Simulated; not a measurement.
# ZrCu: structure types compared, part 2 of 3

Aim: relax 2 candidate structures of ZrCu by the same steps and rank them by energy.

DFT PBE, scalar-relativistic, plane waves, PAW. Earlier steps stand in the parts before.

## 6. Rough relaxation on the coarse mesh (candidate B)

input.yaml

```yaml
crystal:
  lattice:
    - [4.6872728946, 0.0, 0.0]
    - [0.0, 3.1018717685, 0.0]
    - [0.0, 0.0, 4.7857450142]
  atoms:
    - { symbol: Zr, position: [0.75, 0.0, 0.687] }
    - { symbol: Zr, position: [0.25, 0.0, 0.313] }
    - { symbol: Cu, position: [0.75, 0.5, 0.188] }
    - { symbol: Cu, position: [0.25, 0.5, 0.812] }
basis:
  ecutwfc: 420
kpoints:
  mp_grid: { grid: [4, 6, 4] }
hamiltonian:
  xc: pbe
scf:
  occupations: { method: gaussian, width: 0.1 }
  lower_state_search: "off"
output:
  forces: true
  stress: true
  eigenvalues: true
relax:
  adjacent_minimum: "off"
  f_tol: 0.04
  max_steps: 70
  cell: { stress_tol: 0.4 }
```

Command:

```console
$ dft run input.yaml --threads 1 --pin off --max-ram 2560MiB --backend cpu --events-out ev --progress --plain --runs-dir out
```

Output:

```text
Warning: RAYON_NUM_THREADS=1 ignored (pool sized by the plan → 1); use --threads N
Engine: dft, x86_64-unknown-linux-gnu
Pseudopotentials: kind: paw
Pseudopotential: Zr, paw, valence charge 12, recommended cutoff 420 eV (normal), Zr.paw
Pseudopotential: Cu, paw, valence charge 19, recommended cutoff 420 eV (normal), Cu.paw
Functional definition: PBE
  parameter kappa = 0.804
  parameter beta = 0.06672455060314922
  exchange = pbe_x(kappa = kappa, mu = beta*pi^2/3)
  correlation = pbe_c(beta = beta)
Crystal: 4 atoms, lattice volume = 69.581 Å³
Basis set: ecut = 420 eV, 1367 PW (Γ), exchange–correlation on 64×48×64 points (8 copies of the dense FFT grid, shifted against one another)
Bands: 38, of which v1, the nominal top of the filled ones, is band 31 counted from 1 (30 counted from 0)
Symmetry: 8 space group operations
Space group: Pmma (ITA 51), of the structure as read, at distance tolerance 4.1e-5 Å
k-points: 36 of 96
Non-local potential: Zr, projectors of the file, l = 0: 3, l = 1: 2, l = 2: 2, l = 3: 2
Non-local potential: Cu, projectors of the file, l = 0: 3, l = 1: 2, l = 2: 3, l = 3: 1
PAW form: soft (Blöchl's): semilocal exchange-correlation on the pseudo side does not see the compensation charge
PAW one-centre angular grid: Zr, 590 points (default); XC on 64 Gauss nodes
PAW one-centre angular grid: Cu, 590 points (default); XC on 64 Gauss nodes
Initial density: superposition of atomic densities (neutral atoms: chi_scale 0, normalization atom), corrected by the library's trained network
Initial wavefunctions: pseudopotential atomic-orbital guess
Functional: x = pbe(κ = 0.804, μ = 0.2195149727645171), c = pbe(β = 0.06672455060314922)
SCF iter   1: F=—  HF=-21618.221028 eV  |F-HF|=—  |Δ(HF+E_count)|=         —  Δρ=3.13e-3  dr2=5.39e-3  ethr=1.77e-3  ⟨swp⟩=4.7  Hψ=4314  notcnv=0
preconditioner: auto → Kerker (q_TF=auto, 2.676 Å⁻¹)  [metal: Δε(μ)=0.005 eV  Ē_g=11.857 eV  σ=0.100 eV  W_gap=0.03  n_scr=20 (ndim 8)  ℏωp=28.8 eV  f_vac=0.000  D(μ)=8.54/eV (n_scr^D=128)]
SCF iter   2: F=—  HF=-21618.220958 eV  |F-HF|=—  |Δ(HF+E_count)|=   6.98e-5  Δρ=1.87e-3  dr2=2.19e-3  ethr=8.70e-6  ⟨swp⟩=2.0  Hψ=2452  notcnv=0
SCF iter   3: F=—  HF=-21618.220707 eV  |F-HF|=—  |Δ(HF+E_count)|=   2.51e-4  Δρ=5.55e-4  dr2=1.92e-4  ethr=3.53e-6  ⟨swp⟩=2.1  Hψ=1827  notcnv=0
SCF iter   4: F=—  HF=-21618.220683 eV  |F-HF|=—  |Δ(HF+E_count)|=   2.36e-5  Δρ=2.22e-4  dr2=2.06e-5  ethr=3.10e-7  ⟨swp⟩=2.0  Hψ=1808  notcnv=0
SCF iter   5: F=—  HF=-21618.220714 eV  |F-HF|=—  |Δ(HF+E_count)|=   3.09e-5  Δρ=5.45e-5  dr2=1.67e-6  ethr=3.31e-8  ⟨swp⟩=2.0  Hψ=1707  notcnv=0
SCF iter   6: F=-21618.220714 eV  HF=-21618.220714 eV  |F-HF|=7.30e-8  |Δ(HF+E_count)|=   2.89e-8  Δρ=1.17e-5  dr2=9.22e-8  ethr=1.61e-10  ⟨swp⟩=6.6  Hψ=5624  notcnv=0
SCF 1 converged in 6 iterations: F = -21618.220714 eV  dr2 = 9.22e-8
relax step   1: F+E_penalty+E_count = -21618.22071416 eV  Δ(F+E_penalty+E_count) = +0.000e0 eV  max|allowed force component| = 1.443e0 eV/Å  Δτ_max = 0.0000 Å  P = +0.057 GPa  Ω = 69.581 Å³  (6 SCF iters, dr2 threshold 1.00e-7 eV, accepted)
Crystal: 4 atoms, lattice volume = 69.566 Å³
Basis set: ecut = 420 eV, 1353 PW (Γ), exchange–correlation on 64×48×64 points (8 copies of the dense FFT grid, shifted against one another)
Initial density: handed on by an earlier stage of this run
Initial wavefunctions: those handed on with the density
iter 1 solved again at ethr=1.43e-3 eV; its pass at ethr=3.10e-3 eV (dr2=8.84e-1 eV) is discarded
SCF iter   1: F=—  HF=-21618.696084 eV  |F-HF|=—  |Δ(HF+E_count)|=         —  Δρ=1.83e-2  dr2=8.87e-1  ethr=1.43e-3  ⟨swp⟩=1.0  Hψ=6226  notcnv=0
preconditioner: auto → Kerker (q_TF=auto, 2.676 Å⁻¹)  [metal: Δε(μ)=0.012 eV  Ē_g=11.933 eV  σ=0.100 eV  W_gap=0.07  n_scr=22 (ndim 8)  ℏωp=28.9 eV  f_vac=0.000  D(μ)=6.26/eV (n_scr^D=70)]
SCF iter   2: F=—  HF=-21618.568334 eV  |F-HF|=—  |Δ(HF+E_count)|=   1.28e-1  Δρ=1.16e-2  dr2=3.96e-1  ethr=1.43e-3  ⟨swp⟩=1.9  Hψ=1484  notcnv=0
SCF iter   3: F=—  HF=-21618.465617 eV  |F-HF|=—  |Δ(HF+E_count)|=   1.03e-1  Δρ=2.28e-3  dr2=4.68e-3  ethr=6.39e-4  ⟨swp⟩=2.0  Hψ=2159  notcnv=0
SCF iter   4: F=—  HF=-21618.465098 eV  |F-HF|=—  |Δ(HF+E_count)|=   5.18e-4  Δρ=2.23e-3  dr2=2.11e-3  ethr=7.54e-6  ⟨swp⟩=2.0  Hψ=1966  notcnv=0
SCF iter   5: F=—  HF=-21618.464675 eV  |F-HF|=—  |Δ(HF+E_count)|=   4.23e-4  Δρ=3.66e-4  dr2=8.19e-5  ethr=3.41e-6  ⟨swp⟩=2.0  Hψ=1820  notcnv=0
SCF iter   6: F=—  HF=-21618.464627 eV  |F-HF|=—  |Δ(HF+E_count)|=   4.87e-5  Δρ=8.65e-5  dr2=6.39e-6  ethr=1.32e-7  ⟨swp⟩=2.0  Hψ=1888  notcnv=0
SCF iter   7: F=—  HF=-21618.464626 eV  |F-HF|=—  |Δ(HF+E_count)|=   5.39e-7  Δρ=2.61e-5  dr2=4.24e-7  ethr=1.03e-8  ⟨swp⟩=2.4  Hψ=1977  notcnv=0
SCF iter   8: F=-21618.464626 eV  HF=-21618.464626 eV  |F-HF|=3.15e-8  |Δ(HF+E_count)|=   8.70e-8  Δρ=5.63e-6  dr2=2.52e-8  ethr=6.45e-10  ⟨swp⟩=5.2  Hψ=4355  notcnv=0
SCF 2 converged in 8 iterations: F = -21618.464626 eV  dr2 = 2.52e-8
relax step   2: F+E_penalty+E_count = -21618.46462597 eV  Δ(F+E_penalty+E_count) = -2.439e-1 eV  max|allowed force component| = 3.665e-1 eV/Å  Δτ_max = 0.1949 Å  P = +0.692 GPa  Ω = 69.566 Å³  energy of the carried Pulay correction = +4.039e-6 eV  (8 SCF iters, dr2 threshold 4.00e-7 eV, accepted)
Crystal: 4 atoms, lattice volume = 69.938 Å³
Basis set: ecut = 420 eV, 1385 PW (Γ), exchange–correlation on 64×48×64 points (8 copies of the dense FFT grid, shifted against one another)
iter 1 solved again at ethr=4.48e-5 eV; its pass at ethr=3.10e-3 eV (dr2=2.78e-2 eV) is discarded
SCF iter   1: F=—  HF=-21618.505460 eV  |F-HF|=—  |Δ(HF+E_count)|=         —  Δρ=5.05e-3  dr2=2.80e-2  ethr=4.48e-5  ⟨swp⟩=1.0  Hψ=5833  notcnv=0
preconditioner: auto → Kerker (q_TF=auto, 2.674 Å⁻¹)  [metal: Δε(μ)=0.018 eV  Ē_g=11.859 eV  σ=0.100 eV  W_gap=0.10  n_scr=20 (ndim 8)  ℏωp=28.8 eV  f_vac=0.000  D(μ)=6.74/eV (n_scr^D=76)]
SCF iter   2: F=—  HF=-21618.501214 eV  |F-HF|=—  |Δ(HF+E_count)|=   4.25e-3  Δρ=2.31e-3  dr2=9.61e-3  ethr=4.48e-5  ⟨swp⟩=1.0  Hψ=1368  notcnv=0
SCF iter   3: F=—  HF=-21618.499128 eV  |F-HF|=—  |Δ(HF+E_count)|=   2.09e-3  Δρ=1.53e-3  dr2=1.76e-3  ethr=1.55e-5  ⟨swp⟩=2.2  Hψ=1900  notcnv=0
SCF iter   4: F=—  HF=-21618.498701 eV  |F-HF|=—  |Δ(HF+E_count)|=   4.27e-4  Δρ=4.64e-4  dr2=2.03e-4  ethr=2.85e-6  ⟨swp⟩=2.0  Hψ=1890  notcnv=0
SCF iter   5: F=—  HF=-21618.498678 eV  |F-HF|=—  |Δ(HF+E_count)|=   2.29e-5  Δρ=8.34e-5  dr2=6.42e-6  ethr=3.28e-7  ⟨swp⟩=2.0  Hψ=1918  notcnv=0
SCF iter   6: F=—  HF=-21618.498678 eV  |F-HF|=—  |Δ(HF+E_count)|=   1.30e-8  Δρ=2.61e-5  dr2=4.65e-7  ethr=1.04e-8  ⟨swp⟩=2.0  Hψ=1892  notcnv=0
SCF iter   7: F=-21618.498678 eV  HF=-21618.498678 eV  |F-HF|=5.14e-8  |Δ(HF+E_count)|=   6.09e-8  Δρ=6.20e-6  dr2=3.13e-8  ethr=6.45e-10  ⟨swp⟩=4.7  Hψ=4652  notcnv=0
SCF 3 converged in 7 iterations: F = -21618.498678 eV  dr2 = 3.13e-8
relax step   3: F+E_penalty+E_count = -21618.49867753 eV  Δ(F+E_penalty+E_count) = -3.405e-2 eV  max|allowed force component| = 5.992e-2 eV/Å  Δτ_max = 0.0274 Å  P = -0.371 GPa  Ω = 69.938 Å³  energy of the carried Pulay correction = -9.331e-5 eV  (7 SCF iters, dr2 threshold 4.00e-7 eV, accepted)
Crystal: 4 atoms, lattice volume = 69.815 Å³
Basis set: ecut = 420 eV, 1377 PW (Γ), exchange–correlation on 64×48×64 points (8 copies of the dense FFT grid, shifted against one another)
iter 1 solved again at ethr=2.50e-5 eV; its pass at ethr=3.10e-3 eV (dr2=1.55e-2 eV) is discarded
SCF iter   1: F=—  HF=-21618.524492 eV  |F-HF|=—  |Δ(HF+E_count)|=         —  Δρ=4.53e-3  dr2=1.57e-2  ethr=2.50e-5  ⟨swp⟩=2.0  Hψ=6229  notcnv=0
preconditioner: auto → Kerker (q_TF=auto, 2.675 Å⁻¹)  [metal: Δε(μ)=0.009 eV  Ē_g=11.850 eV  σ=0.100 eV  W_gap=0.05  n_scr=20 (ndim 8)  ℏωp=28.8 eV  f_vac=0.000  D(μ)=6.19/eV (n_scr^D=70)]
SCF iter   2: F=—  HF=-21618.521104 eV  |F-HF|=—  |Δ(HF+E_count)|=   3.39e-3  Δρ=2.48e-3  dr2=5.36e-3  ethr=2.50e-5  ⟨swp⟩=1.0  Hψ=1368  notcnv=0
SCF iter   3: F=—  HF=-21618.519477 eV  |F-HF|=—  |Δ(HF+E_count)|=   1.63e-3  Δρ=5.92e-4  dr2=2.06e-4  ethr=8.65e-6  ⟨swp⟩=2.0  Hψ=1900  notcnv=0
SCF iter   4: F=—  HF=-21618.519447 eV  |F-HF|=—  |Δ(HF+E_count)|=   2.96e-5  Δρ=3.12e-4  dr2=5.73e-5  ethr=3.32e-7  ⟨swp⟩=2.1  Hψ=1985  notcnv=0
SCF iter   5: F=—  HF=-21618.519436 eV  |F-HF|=—  |Δ(HF+E_count)|=   1.08e-5  Δρ=7.64e-5  dr2=4.89e-6  ethr=9.25e-8  ⟨swp⟩=2.2  Hψ=1816  notcnv=0
SCF iter   6: F=-21618.519435 eV  HF=-21618.519435 eV  |F-HF|=1.14e-7  |Δ(HF+E_count)|=   1.24e-6  Δρ=1.49e-5  dr2=2.40e-7  ethr=6.45e-10  ⟨swp⟩=3.3  Hψ=5645  notcnv=0
SCF 4 converged in 6 iterations: F = -21618.519435 eV  dr2 = 2.40e-7
relax step   4: F+E_penalty+E_count = -21618.51943487 eV  Δ(F+E_penalty+E_count) = -2.076e-2 eV  max|allowed force component| = 8.678e-2 eV/Å  Δτ_max = 0.0125 Å  P = -0.158 GPa  Ω = 69.815 Å³  energy of the carried Pulay correction = -6.124e-5 eV  (6 SCF iters, dr2 threshold 4.00e-7 eV, accepted)
Crystal: 4 atoms, lattice volume = 69.850 Å³
Basis set: ecut = 420 eV, 1369 PW (Γ), exchange–correlation on 64×48×64 points (8 copies of the dense FFT grid, shifted against one another)
iter 1 solved again at ethr=5.27e-6 eV; its pass at ethr=3.10e-3 eV (dr2=3.27e-3 eV) is discarded
SCF iter   1: F=—  HF=-21618.523355 eV  |F-HF|=—  |Δ(HF+E_count)|=         —  Δρ=1.69e-3  dr2=3.30e-3  ethr=5.27e-6  ⟨swp⟩=2.0  Hψ=6331  notcnv=0
preconditioner: auto → Kerker (q_TF=auto, 2.675 Å⁻¹)  [metal: Δε(μ)=0.016 eV  Ē_g=11.854 eV  σ=0.100 eV  W_gap=0.09  n_scr=20 (ndim 8)  ℏωp=28.8 eV  f_vac=0.000  D(μ)=6.07/eV (n_scr^D=70)]
SCF iter   2: F=—  HF=-21618.522788 eV  |F-HF|=—  |Δ(HF+E_count)|=   5.67e-4  Δρ=1.00e-3  dr2=1.41e-3  ethr=5.27e-6  ⟨swp⟩=1.0  Hψ=1368  notcnv=0
SCF iter   3: F=—  HF=-21618.522385 eV  |F-HF|=—  |Δ(HF+E_count)|=   4.03e-4  Δρ=1.84e-4  dr2=4.15e-5  ethr=2.28e-6  ⟨swp⟩=2.0  Hψ=1909  notcnv=0
SCF iter   4: F=—  HF=-21618.522379 eV  |F-HF|=—  |Δ(HF+E_count)|=   6.27e-6  Δρ=1.71e-4  dr2=1.32e-5  ethr=6.69e-8  ⟨swp⟩=2.0  Hψ=1923  notcnv=0
SCF iter   5: F=—  HF=-21618.522376 eV  |F-HF|=—  |Δ(HF+E_count)|=   2.35e-6  Δρ=3.46e-5  dr2=6.57e-7  ethr=2.13e-8  ⟨swp⟩=2.0  Hψ=1812  notcnv=0
SCF iter   6: F=-21618.522376 eV  HF=-21618.522376 eV  |F-HF|=6.60e-9  |Δ(HF+E_count)|=   1.22e-7  Δρ=7.36e-6  dr2=3.99e-8  ethr=6.45e-10  ⟨swp⟩=5.2  Hψ=5647  notcnv=0
SCF 5 converged in 6 iterations: F = -21618.522376 eV  dr2 = 3.99e-8
relax step   5: F+E_penalty+E_count = -21618.52237628 eV  Δ(F+E_penalty+E_count) = -2.941e-3 eV  max|allowed force component| = 4.232e-2 eV/Å  Δτ_max = 0.0097 Å  P = -0.120 GPa  Ω = 69.850 Å³  energy of the carried Pulay correction = -7.030e-5 eV  (6 SCF iters, dr2 threshold 4.00e-7 eV, accepted)
Crystal: 4 atoms, lattice volume = 69.753 Å³
Basis set: ecut = 420 eV, 1361 PW (Γ), exchange–correlation on 64×48×64 points (8 copies of the dense FFT grid, shifted against one another)
iter 1 solved again at ethr=9.46e-6 eV; its pass at ethr=3.10e-3 eV (dr2=5.87e-3 eV) is discarded
SCF iter   1: F=—  HF=-21618.525464 eV  |F-HF|=—  |Δ(HF+E_count)|=         —  Δρ=3.35e-3  dr2=5.96e-3  ethr=9.46e-6  ⟨swp⟩=2.1  Hψ=5866  notcnv=0
preconditioner: auto → Kerker (q_TF=auto, 2.675 Å⁻¹)  [metal: Δε(μ)=0.028 eV  Ē_g=11.852 eV  σ=0.100 eV  W_gap=0.16  n_scr=20 (ndim 8)  ℏωp=28.8 eV  f_vac=0.000  D(μ)=5.88/eV (n_scr^D=66)]
SCF iter   2: F=—  HF=-21618.523979 eV  |F-HF|=—  |Δ(HF+E_count)|=   1.49e-3  Δρ=1.64e-3  dr2=1.51e-3  ethr=9.46e-6  ⟨swp⟩=1.1  Hψ=1410  notcnv=0
SCF iter   3: F=—  HF=-21618.523425 eV  |F-HF|=—  |Δ(HF+E_count)|=   5.54e-4  Δρ=9.28e-4  dr2=4.18e-4  ethr=2.43e-6  ⟨swp⟩=2.0  Hψ=2320  notcnv=0
SCF iter   4: F=—  HF=-21618.523333 eV  |F-HF|=—  |Δ(HF+E_count)|=   9.25e-5  Δρ=1.05e-4  dr2=4.20e-6  ethr=6.75e-7  ⟨swp⟩=2.0  Hψ=1783  notcnv=0
SCF iter   5: F=—  HF=-21618.523334 eV  |F-HF|=—  |Δ(HF+E_count)|=   8.37e-7  Δρ=6.05e-5  dr2=2.02e-6  ethr=6.77e-9  ⟨swp⟩=2.0  Hψ=2494  notcnv=0
SCF iter   6: F=—  HF=-21618.523334 eV  |F-HF|=—  |Δ(HF+E_count)|=   8.41e-8  Δρ=1.04e-5  dr2=1.11e-7  ethr=1.81e-10  ⟨swp⟩=3.1  Hψ=5514  notcnv=0
SCF iter   7: F=-21618.523334 eV  HF=-21618.523334 eV  |F-HF|=7.33e-9  |Δ(HF+E_count)|=   1.06e-8  Δρ=2.83e-6  dr2=1.10e-8  ethr=1.79e-10  ⟨swp⟩=4.0  Hψ=4329  notcnv=0
SCF 6 converged in 7 iterations: F = -21618.523334 eV  dr2 = 1.10e-8
relax step   6: F+E_penalty+E_count = -21618.52333392 eV  Δ(F+E_penalty+E_count) = -9.576e-4 eV  max|allowed force component| = 1.955e-2 eV/Å  Δτ_max = 0.0141 Å  P = +0.038 GPa  Ω = 69.753 Å³  energy of the carried Pulay correction = -4.504e-5 eV  (7 SCF iters, dr2 threshold 1.12e-7 eV, accepted)
Basis set: ecut = 420 eV, 1361 PW (Γ), exchange–correlation on 64×48×72 points (8 copies of the dense FFT grid, shifted against one another)
Initial wavefunctions: pseudopotential atomic-orbital guess (no wavefunctions were taken with the density)
iter 1 solved again at ethr=1.03e-8 eV; its pass at ethr=3.10e-3 eV (dr2=6.41e-6 eV) is discarded
SCF iter   1: F=—  HF=-21618.522894 eV  |F-HF|=—  |Δ(HF+E_count)|=         —  Δρ=4.81e-4  dr2=3.66e-6  ethr=1.03e-8  ⟨swp⟩=3.3  Hψ=8070  notcnv=0
preconditioner: auto → Kerker (q_TF=auto, 2.675 Å⁻¹)  [metal: Δε(μ)=0.031 eV  Ē_g=11.861 eV  σ=0.100 eV  W_gap=0.18  n_scr=20 (ndim 8)  ℏωp=28.8 eV  f_vac=0.000  D(μ)=5.86/eV (n_scr^D=66)]
SCF iter   2: F=—  HF=-21618.523255 eV  |F-HF|=—  |Δ(HF+E_count)|=   3.60e-4  Δρ=2.47e-4  dr2=1.32e-6  ethr=5.90e-9  ⟨swp⟩=1.0  Hψ=1368  notcnv=0
SCF iter   3: F=—  HF=-21618.523372 eV  |F-HF|=—  |Δ(HF+E_count)|=   1.18e-4  Δρ=2.94e-5  dr2=2.31e-7  ethr=2.13e-9  ⟨swp⟩=2.0  Hψ=1708  notcnv=0
SCF iter   4: F=—  HF=-21618.523373 eV  |F-HF|=—  |Δ(HF+E_count)|=   4.68e-7  Δρ=1.71e-6  dr2=1.23e-9  ethr=3.73e-10  ⟨swp⟩=2.0  Hψ=1883  notcnv=0
iter 5 did not close the SCF: its close was put off for the readings that it lacked (scf_convergence_deferred on its scf_iter line)
SCF iter   5: F=-21618.523373 eV  HF=-21618.523373 eV  |F-HF|=4.15e-9  |Δ(HF+E_count)|=  5.13e-10  Δρ=1.95e-6  dr2=9.04e-10  ethr=1.98e-12  ⟨swp⟩=2.0  Hψ=2494  notcnv=0
SCF iter   6: F=-21618.523373 eV  HF=-21618.523373 eV  |F-HF|=1.06e-10  |Δ(HF+E_count)|=   4.39e-9  Δρ=5.20e-7  dr2=1.33e-10  ethr=1.46e-12  ⟨swp⟩=2.0  Hψ=3872  notcnv=0
SCF 7 converged in 6 iterations: F = -21618.523373 eV  dr2 = 1.33e-10
relax step   7: F+E_penalty+E_count = -21618.52337281 eV  Δ(F+E_penalty+E_count) = -3.889e-5 eV  max|allowed force component| = 1.962e-2 eV/Å  Δτ_max = 0.0000 Å  P = +0.041 GPa  Ω = 69.753 Å³  stress off target by 6.11e-2 GPa  SCF on the basis re-selected at this cell (its energy is not comparable with the rows above)  (6 SCF iters)
basis re-selected at this cell: Δ(F+E_penalty+E_count) = -3.889e-5 eV, ΔP = +0.003 GPa vs the last step (what re-selecting the basis moved, of the pressure what is left beyond the Pulay correction that the steps carried, after the strain that the cell walked since its last selection, with what the two solves' SCF thresholds leave and, on support functions, any second-order correction that the steps lacked; it is no measure of the basis error at this ecutwfc). The dense FFT grid was sized anew with the basis: this SCF ran on 32×24×36 points, the steps before it on 32×24×32, so part of this shift can come from that change (see relax.cell in the input reference). This SCF's stress stands 6.11e-2 GPa from its target on what of the cell is left free (relax.cell.stress_tol is 4.00e-1 GPa) and its largest allowed force component is 1.96e-2 eV/Å (relax.f_tol is 4.00e-2 eV/Å): within both
SCF converged after 6 iterations
Free energy (F): -21618.523373 eV
Harris-Foulkes:  -21618.523373 eV  (|F-HF|=1.06e-10)
Internal energy: -21618.494094 eV  (E = F + TS)
E sigma→0 (E₀):  -21618.508733 eV
Entropy (-TS):   -0.029279 eV (-7.320 meV/atom)
Fermi energy:    15.081020 eV
--- Per-component energies (eV) ---
  E_band       = -968.047242
  E_kinetic    = 1265.107776
  E_local      = -10940.943494  (includes V_loc(G=0)·N_el)
  E_nonlocal   = 928.568296
  E_hartree    = 4720.672844
  E_xc         = -503.373317
  E_vxc        = -614.212378  (∫ρ·V_xc dr)
  E_paw        = -9224.678783  (= ΣΔE_a)
  E_vpaw       = -1047.912241  (= ΣTr[D̂ρ^β])
  E_aug_tail   = 0.000558  (compensation charges beyond the density's cutoff)
  E_ewald      = -7863.847975
  E_smearing   = -0.029279  (= −TS)
  E_closure    = 0.000000  (closes the sum)
  Σ components = -21618.523373   (vs F -21618.523373, Δ=0.00e0)
--- Forces (eV/Å), atoms counted from 1 ---
  atom   1  Zr     0.00000000     0.00000000     0.00060924
  atom   2  Zr     0.00000000     0.00000000    -0.00060924
  atom   3  Cu     0.00000000     0.00000000    -0.01961663
  atom   4  Cu     0.00000000     0.00000000     0.01961663
  max |Σ_I F_I| component: 0.00e0 eV/Å
--- Stress (GPa, compression-positive) ---
       -0.000105       0.000000       0.000000
        0.000000       0.060731       0.000000
        0.000000       0.000000       0.061075
  P = ⅓ Tr σ = 0.0406 GPa (0.406 kbar)
--- Band table (eV; the first three rows and the last of 36) ---
  k-point 0: bands = ["-97.9327", "-97.9320", "-55.3057", "-55.2991", "-55.2884", "-55.2844", "-55.2727", "-55.2718", "-33.7990", "-33.7188", "-12.0280", "-12.0274", "-11.6396", "-11.6302", "-11.5670", "-11.4867", "7.8569", "10.3688", "10.9491", "10.9796", "10.9869", "11.6165", "11.7139", "12.0297", "12.0583", "12.0777", "12.3707", "12.8517", "14.7033", "14.8317", "15.2176", "15.2999", "15.9945", "17.7432", "17.9181", "18.9972", "19.0125", "19.0199"]
  k-point 1: bands = ["-97.9327", "-97.9321", "-55.3057", "-55.2991", "-55.2884", "-55.2845", "-55.2727", "-55.2718", "-33.7910", "-33.7265", "-11.9895", "-11.9836", "-11.6899", "-11.6802", "-11.5588", "-11.4956", "8.3625", "10.4795", "11.0541", "11.0779", "11.1586", "11.6588", "11.8325", "11.9775", "12.0215", "12.1211", "12.2127", "12.5208", "14.2223", "14.8097", "14.8251", "15.6441", "15.7312", "17.5120", "17.5241", "17.9743", "18.1727", "18.8968"]
  k-point 2: bands = ["-97.9327", "-97.9321", "-55.3056", "-55.2992", "-55.2883", "-55.2846", "-55.2727", "-55.2718", "-33.7804", "-33.7368", "-11.9376", "-11.9052", "-11.7834", "-11.7349", "-11.5471", "-11.5080", "9.3849", "9.9296", "11.2069", "11.2653", "11.4322", "11.7130", "11.7988", "11.9613", "11.9730", "11.9772", "12.1492", "12.1855", "14.2374", "14.7126", "15.0454", "15.3398", "15.3691", "16.3036", "17.4211", "17.4362", "18.0481", "18.7577"]
  k-point 35: bands = ["-97.9322", "-97.9322", "-55.3027", "-55.3027", "-55.2856", "-55.2856", "-55.2752", "-55.2752", "-33.7122", "-33.7122", "-12.0320", "-12.0320", "-12.0160", "-12.0160", "-11.5449", "-11.5449", "10.3228", "10.3228", "10.9979", "10.9979", "11.6172", "11.6172", "11.6551", "11.6551", "12.4300", "12.4300", "12.9264", "12.9264", "15.1374", "15.1374", "15.6047", "15.6047", "16.0509", "16.0509", "17.7138", "17.7138", "17.7670", "17.7670"]
--- Relaxed structure (6 steps of the walk, 6 accepted, 1 SCFs on fresh bases) ---
  F+E_penalty+E_count = -21618.52337281 eV   max|allowed force component| = 1.962e-2 eV/Å   (the final SCF, on the basis selected at the relaxed cell)
  cell:  # Å, volume = 69.7532 Å³
    - [4.530054986902941, 0.0, 0.0]
    - [0.0, 3.209186013839554, 0.0]
    - [0.0, 0.0, 4.798064377587483]
  atoms:
    - { symbol: Zr, position: [0.7500000000000001, 0.0, 0.7255550535641087] }
    - { symbol: Zr, position: [0.25, 0.0, 0.27444494643589135] }
    - { symbol: Cu, position: [0.7500000000000001, 0.5, 0.19018399933253738] }
    - { symbol: Cu, position: [0.25, 0.5, 0.8098160006674627] }
```

Wall time 77 s (1 thread of an x86-64 CPU, shared host); peak memory 0.43 GiB.

The steps of the relaxation:

```
step  energy from step 1 (eV/cell)  largest force component (eV/Å)  pressure (GPa)  volume (Å³)
   1                        0.0000                          1.4433            0.06        69.58
   2                       -0.2439                          0.3665            0.69        69.57
   3                       -0.2780                          0.0599           -0.37        69.94
   4                       -0.2987                          0.0868           -0.16        69.82
   5                       -0.3017                          0.0423           -0.12        69.85
   6                       -0.3026                          0.0195            0.04        69.75
   7                       -0.3027                          0.0196            0.04        69.75
```

Step 1 is the start. Step 7 repeats the geometry before it on a plane-wave basis chosen anew for that cell, so its energy need not be comparable with the rows above.

|  | before | after | change |
| --- | --- | --- | --- |
| a (Å) | 4.687 | 4.530 | -3.4 % |
| b (Å) | 3.102 | 3.209 | +3.5 % |
| c (Å) | 4.786 | 4.798 | +0.3 % |
| volume (Å³/atom) | 17.40 | 17.44 | +0.2 % |
| shortest distance (Å) | 2.848 | 2.747 | -3.5 % |
| space group (0.01 Å) | Pmma | Pmma | same |

Forces and stress were held to the start's 8 operations: a distortion of lower symmetry was not tested.

(Continued in part 3 of 3.)
